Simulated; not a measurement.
# WO₂ (quintet): wave-function methods side by side, def2-SVP

Aim: climb from Hartree-Fock through coupled cluster and multireference methods for WO₂ (quintet) at one geometry and basis, and see what each rung misses.

Program: an electronic-structure code, Gaussian basis. Level of theory: def2-SVP, core rule «outside noble gas», up to 6 orbitals frozen. These are calculated values, not measurements.

Plan: UHF; CCSD(T) on ROHF; CCSD(T) on UHF; CISD; CCSDT(Q) on ROHF; CCSDT(Q) on UHF; CASSCF and MRCISD+Q, 14 electrons in 12 orbitals; CASSCF and NEVPT2, 14 electrons in 12 orbitals.

6 further runs of the same task are left out: 6 set aside as unsound or not needed.

### 1 The geometry

The geometry is a PBE0/def2-TZVP stationary point (not a proven minimum) of the parent state, kept for this charge and spin. No spin-orbit coupling is included. Elements past krypton take def2 core potentials.

3 atoms, charge 0, spin multiplicity 5.

Atoms are counted from 1 here; the program's logs count them from 0.

Bond lengths: W1–O2 1.703 Å, W1–O3 1.703 Å. Angles: O2–W1–O3 113.0°.

In the tables R marks a restricted open-shell determinant and U an unrestricted one; 'valence' is the active space of 14 electrons in 12 orbitals; energies count from the table's Hartree-Fock row.

### 2 UHF

The input, in.yaml:

```yaml
crystal:
  periodic: [false, false, false]
  atoms:
    - {symbol: W, position_ang: [0.000000, -0.139384, 0.000000]}
    - {symbol: O, position_ang: [0.000000, 0.800789, -1.419934]}
    - {symbol: O, position_ang: [0.000000, 0.800789, 1.419934]}
basis:
  gaussian: {orbitals: def2-SVP}
magnetization: {spin_polarized: true, initial_magnetization: 4}
hamiltonian: {xc: hf}
output: {orbitals: {seedname: orbitals}}
```

Command:

```bash
$ dft run in.yaml --threads 1 --pin off --events-out ev --progress --plain --max-ram 4096MiB --backend cpu
```

The program printed:

```text
Functional definition: HF
  name "HF"
  cite "Fock, Z. Phys. 61, 126 (1930) doi:10.1007/BF01340294"
  parent pbe
  exchange = exact_x
  correlation = 0
569 factors; integrals over basis functions are off by at most 7.4e-4 eV
mean field evaluation 1: about -5869.9886 eV, gradient 2.7e1 eV
mean field evaluation 2: about -5870.1884 eV, gradient 2.7e1 eV
mean field evaluation 4: about -5874.0577 eV, gradient 3.6e0 eV
mean field evaluation 8: about -5874.3514 eV, gradient 7.8e-1 eV
mean field evaluation 16: about -5874.3789 eV, gradient 2.1e-5 eV
mean field evaluation 32: about -5874.4223 eV, gradient 6.6e-2 eV
mean field evaluation 64: about -5873.1910 eV, gradient 5.2e-1 eV
mean field evaluation 96: about -5873.7722 eV, gradient 4.2e0 eV
mean field evaluation 128: about -5874.3804 eV, gradient 7.5e-2 eV
mean field evaluation 160: about -5874.2731 eV, gradient 5.5e-1 eV
mean field evaluation 192: about -5874.4140 eV, gradient 2.7e-1 eV
mean field evaluation 224: about -5873.9541 eV, gradient 1.3e0 eV
mean field evaluation 256: about -5873.7772 eV, gradient 5.3e-1 eV
mean field evaluation 288: about -5872.9369 eV, gradient 7.6e-1 eV
mean field evaluation 320: about -5868.6264 eV, gradient 2.9e1 eV
mean field evaluation 352: about -5873.3907 eV, gradient 1.1e-1 eV
mean field evaluation 384: about -5874.1306 eV, gradient 3.1e-1 eV
mean field evaluation 416: about -5874.3789 eV, gradient 1.1e-4 eV
mean field evaluation 448: about -5861.2134 eV, gradient 3.6e1 eV
mean field -5874.42245007 eV, -215.8810432136 hartree, gradient 1.5e-5 eV, S^2 6.031339; 8 other end points of the search recorded, 0 dependent functions left out
reference -5874.42245007 eV, -215.8810432136 hartree; 17, 13 occupied and 43, 47 virtual orbitals, 569 factors
Total energy: -5874.42245007 eV, -215.8810432136 hartree
```

Wall time 4.7 s (1 thread of AMD EPYC 7R13, shared host).

From the report: ⟨S²⟩ of the determinant 6.031 (pure quintet: 6.00).

### 3 CCSD(T) on ROHF

in.yaml, as its differences from that of step 2:

```diff
@@ -8,4 +8,3 @@
   gaussian: {orbitals: def2-SVP}
-magnetization: {spin_polarized: true, initial_magnetization: 4}
-hamiltonian: {xc: hf}
-output: {orbitals: {seedname: orbitals}}
+magnetization: {spin_polarized: false, initial_magnetization: 4}
+correlation: {method: ccsd_t, electrons: outside_noble_gas}
```

The command is unchanged.

The program printed (excerpt; [...] marks lines left out):

```text
Functional definition: HF
  name "HF"
  cite "Fock, Z. Phys. 61, 126 (1930) doi:10.1007/BF01340294"
  parent pbe
[...]
569 factors; integrals over basis functions are off by at most 7.4e-4 eV
[...]
mean field -5874.18819146 eV, -215.8724343682 hartree, gradient 2.2e-6 eV, S^2 6.000000; 29 other end points of the search recorded, 0 dependent functions left out
[...]
determinant -5874.18819146 eV, -215.8724343682 hartree, with singles and doubles -5887.46415389 eV, -216.3603169890 hartree
determinant -5873.83601098 eV, -215.8594919746 hartree, with singles and doubles -5886.72610563 eV, -216.3331942155 hartree
determinant -5873.61379399 eV, -215.8513256508 hartree, with singles and doubles -5887.69497606 eV, -216.3687995471 hartree
determinant -5873.51420028 eV, -215.8476656492 hartree, with singles and doubles -5886.63445238 eV, -216.3298260208 hartree
[...]
determinant -5870.21222903 eV, -215.7263204441 hartree, with singles and doubles -5881.99566198 eV, -216.1593536180 hartree
determinant -5874.18819146 eV, -215.8724343682 hartree, with singles and doubles -5887.61086706 eV, -216.3657085984 hartree
determinant -5873.61379399 eV, -215.8513256508 hartree, with singles and doubles -5887.70059911 eV, -216.3690061906 hartree
6 core orbitals not correlated: weight in the atoms' cores, before any rotation towards them, 0.970 or more for the frozen orbitals, at most 0.024 for the correlated occupied ones
reference -5873.61379399 eV, -215.8513256508 hartree; 11, 7 occupied and 43, 47 virtual orbitals, 569 factors
second order -14.30050568 eV of doubles, -0.34294158 eV of singles
cycle   1  -13.19912506 eV  change   -2.4e-1 eV  update   1.3e-1
[...]
cycle  17  -14.08680836 eV  change   -3.5e-6 eV  update   2.6e-6
perturbative correction -0.70678795 eV, -0.0259739781 hartree
WARN: these amplitudes may be one of several solutions (largest doubles amplitude 0.09, level shift 4.73 eV)
Total energy: -5888.40739030 eV, -216.3949802878 hartree
```

Wall time 46 s (1 thread of AMD EPYC 7R13, shared host); peak memory 0.25 GiB.

From the report: correlation -14.7936 eV; T1 0.041; largest double amplitude 0.09. The report flags that the cluster equations may have other roots.

### 4 CCSD(T) on UHF

in.yaml, as its differences from that of step 3:

```diff
@@ -8,3 +8,3 @@
   gaussian: {orbitals: def2-SVP}
-magnetization: {spin_polarized: false, initial_magnetization: 4}
+magnetization: {spin_polarized: true, initial_magnetization: 4}
 correlation: {method: ccsd_t, electrons: outside_noble_gas}
```

Launched as before.

The program printed (excerpt; [...] marks lines left out):

```text
Functional definition: HF
  name "HF"
  cite "Fock, Z. Phys. 61, 126 (1930) doi:10.1007/BF01340294"
  parent pbe
[...]
569 factors; integrals over basis functions are off by at most 7.4e-4 eV
[...]
mean field -5874.42245007 eV, -215.8810432136 hartree, gradient 3.0e-6 eV, S^2 6.031339; 31 other end points of the search recorded, 0 dependent functions left out
determinant -5874.42245007 eV, -215.8810432136 hartree, with singles and doubles -5887.55302810 eV, -216.3635830559 hartree
determinant -5874.37893522 eV, -215.8794440722 hartree, with singles and doubles -5887.83401882 eV, -216.3739092744 hartree
determinant -5874.13796746 eV, -215.8705886703 hartree, with singles and doubles -5886.76247045 eV, -216.3345305983 hartree
determinant -5873.81912569 eV, -215.8588714516 hartree, with singles and doubles -5886.66512381 eV, -216.3309531750 hartree
[...]
determinant -5871.12383848 eV, -215.7598214736 hartree, with singles and doubles -5884.19418394 eV, -216.2401478099 hartree
determinant -5871.06036065 eV, -215.7574887062 hartree, with singles and doubles -5884.52463199 eV, -216.2522915516 hartree
determinant -5874.42245007 eV, -215.8810432136 hartree, with singles and doubles -5887.68163573 eV, -216.3683092993 hartree
determinant -5874.37893522 eV, -215.8794440722 hartree, with singles and doubles -5887.83889005 eV, -216.3740882888 hartree
[...]
6 core orbitals not correlated: weight in the atoms' cores, before any rotation towards them, 0.967 or more for the frozen orbitals, at most 0.026 for the correlated occupied ones
reference -5874.37893522 eV, -215.8794440722 hartree; 11, 7 occupied and 43, 47 virtual orbitals, 569 factors
second order -13.07278730 eV of doubles, -0.00000000 eV of singles
cycle   1  -13.45995094 eV  change    3.9e-6 eV  update   2.7e-6
perturbative correction -0.61743736 eV, -0.0226904046 hartree
Total energy: -5888.45632352 eV, -216.3967785502 hartree
```

Wall time 51 s (1 thread of AMD EPYC 7R13, shared host); peak memory 0.25 GiB.

From the report: ⟨S²⟩ of the determinant 6.116 (pure quintet: 6.00); correlation -14.0774 eV; T1 0.047; largest double amplitude 0.08.

### 5 CISD

in.yaml, as its differences from that of step 4:

```diff
@@ -8,3 +8,3 @@
   gaussian: {orbitals: def2-SVP}
-magnetization: {spin_polarized: true, initial_magnetization: 4}
-correlation: {method: ccsd_t, electrons: outside_noble_gas}
+magnetization: {spin_polarized: false, initial_magnetization: 4}
+correlation: {active_space: {ras: {orbitals: [7, 4, 43], electrons: 18, max_holes: 2, max_particles: 2}, fixed_orbitals: true}}
```

The command is unchanged.

The program printed (excerpt; [...] marks lines left out):

```text
Functional definition: HF
  name "HF"
  cite "Fock, Z. Phys. 61, 126 (1930) doi:10.1007/BF01340294"
  parent pbe
[...]
569 factors; integrals over basis functions are off by at most 7.4e-4 eV
[...]
mean field -5874.18819146 eV, -215.8724343682 hartree, gradient 2.2e-6 eV, S^2 6.000000; 14 other end points of the search recorded, 0 dependent functions left out
reference -5874.18819146 eV, -215.8724343682 hartree; 17, 13 occupied and 43, 47 virtual orbitals, 569 factors
state -5885.88757763 eV, -216.3023788800 hartree
Total energy: -5885.88757763 eV, -216.3023788800 hartree
```

Wall time 4 min (1 thread of AMD EPYC 7R13, shared host); peak memory 0.4 GiB.

From the report: 1,211,466 determinants.

### 6 CCSDT(Q) on ROHF

in.yaml, as its differences from that of step 5:

```diff
@@ -9,2 +9,2 @@
 magnetization: {spin_polarized: false, initial_magnetization: 4}
-correlation: {active_space: {ras: {orbitals: [7, 4, 43], electrons: 18, max_holes: 2, max_particles: 2}, fixed_orbitals: true}}
+correlation: {method: ccsdt_q, electrons: outside_noble_gas}
```

Command:

```bash
$ dft run in.yaml --threads 2 --pin off --events-out ev --progress --plain --max-ram 24576MiB --backend cuda --devices 0, --max-vram 18GiB
```

The program printed (excerpt; [...] marks lines left out):

```text
Functional definition: HF
  name "HF"
  cite "Fock, Z. Phys. 61, 126 (1930) doi:10.1007/BF01340294"
  parent pbe
[...]
1084 factors; integrals over basis functions are off by at most 8.8e-8 eV
[...]
mean field -5874.18847235 eV, -215.8724446909 hartree, gradient 2.8e-6 eV, S^2 6.000000; 29 other end points of the search recorded, 0 dependent functions left out
[...]
determinant -5874.18847235 eV, -215.8724446909 hartree, with singles and doubles -5887.46443897 eV, -216.3603274656 hartree
determinant -5873.83629049 eV, -215.8595022461 hartree, with singles and doubles -5886.72639077 eV, -216.3332046943 hartree
determinant -5873.61407552 eV, -215.8513359967 hartree, with singles and doubles -5887.69526174 eV, -216.3688100457 hartree
determinant -5873.51447663 eV, -215.8476758049 hartree, with singles and doubles -5886.63473443 eV, -216.3298363861 hartree
[...]
determinant -5870.21250282 eV, -215.7263305057 hartree, with singles and doubles -5881.99595606 eV, -216.1593644252 hartree
determinant -5874.18847235 eV, -215.8724446909 hartree, with singles and doubles -5887.61115009 eV, -216.3657189998 hartree
determinant -5873.61407552 eV, -215.8513359967 hartree, with singles and doubles -5887.70088470 eV, -216.3690166856 hartree
[...]
6 core orbitals not correlated: weight in the atoms' cores, before any rotation towards them, 0.970 or more for the frozen orbitals, at most 0.024 for the correlated occupied ones
reference -5873.61407552 eV, -215.8513359967 hartree; 11, 7 occupied and 43, 47 virtual orbitals, 1084 factors
second order -14.30054060 eV of doubles, -0.34294091 eV of singles
cycle   1  -13.19913314 eV  change   -2.4e-1 eV  update   1.5e-1
[...]
cycle  30  -14.81964865 eV  change   -3.5e-7 eV  update   7.5e-7
perturbative correction -0.07325711 eV, -0.0026921491 hartree
WARN: these amplitudes may be one of several solutions (largest doubles amplitude 0.10, level shift 4.73 eV)
Total energy: -5888.50698127 eV, -216.3986401884 hartree
```

Run time: 67 s. Hardware: 1 × H100 (card shared with other runs) with 2 threads of AMD EPYC 7R13, shared host; peak host memory 0.95 GiB.

From the report: correlation -14.8929 eV; T1 0.041; largest double amplitude 0.10. The report flags that the cluster equations may have other roots.

(Continued in part 2 of 2.)
